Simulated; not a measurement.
YbP:

```
Yb P
1.0
     0.00000    2.77575    2.77575
     2.77575    0.00000    2.77575
     2.77575    2.77575    0.00000
Yb P
1 1
Cartesian
  2.7757 2.7757 2.7757
  0.0000 0.0000 0.0000
```

- Program: an electronic-structure code
- Task: relaxation of cell and atoms
- Functional: RPBE
- Dispersion: D3(BJ)
- Potentials or basis: built-in PAW
- Cutoff: 420 eV (not typed: the program's choice for these potentials)
- k mesh: 8 × 8 × 8
- Occupations: fermi-dirac, width 0.05 eV
- Spin: collinear spin, ferromagnetic start
- Starting moments: [1.0, 0.0] μB

At the start: volume 21.39 Å³/atom.

Where does the relaxation end?

It ends after 6 steps and the volume is 16.69 Å³/atom (-21.9 %); space group Fm-3m (No. 225, to 0.05 Å); moment 0.00 μB per cell.

Step by step:
| step | energy change (eV) | largest force (eV/Å) | volume (Å³) |
| --- | --- | --- | --- |
| 1 | 0.0000 | 0.0000 | 42.77 |
| 2 | -0.5351 | 0.0000 | 36.82 |
| 3 | -0.6239 | 0.0000 | 32.05 |
| 4 | -0.6438 | 0.0000 | 33.59 |
| 5 | -0.6443 | 0.0000 | 33.39 |
| 6 | -0.6434 | 0.0000 | 33.39 |

Final structure:
```
Yb P
1.0
     0.00000    2.55581    2.55581
     2.55581    0.00000    2.55581
     2.55581    2.55581    0.00000
Yb P
1 1
Cartesian
  2.5558 2.5558 2.5558
  0.0000 0.0000 0.0000
```

Caveat: the electronic state changed during the relaxation; the volume moved by over 15 %; the plane-wave basis is chosen anew once the cell has moved, so the energies of steps on either side of that aren't comparable; the volume moved by -22 % from the deposited cell, more than functionals usually miss; without U or exact exchange the f levels are misplaced, which can shift volumes; pairwise dispersion overbinds metals, which lowers pressure and volume; the PAW data sets come from PBE, with cores solved anew for the run's functional, which leaves a small shift of forces and pressure; the starting moments weren't kept.

Time and hardware: the RPBE+D3(BJ) cell relaxation behind this (2 atoms in its input) took 17 s on 2 threads of Arm Neoverse V1, with a peak memory of 0.35 GiB. Command: `dft run input.yaml --threads 2 --pin off --max-ram 5632MiB --backend cpu --events-out ev --progress --plain --runs-dir out`. The host was shared, and the program was a development build.
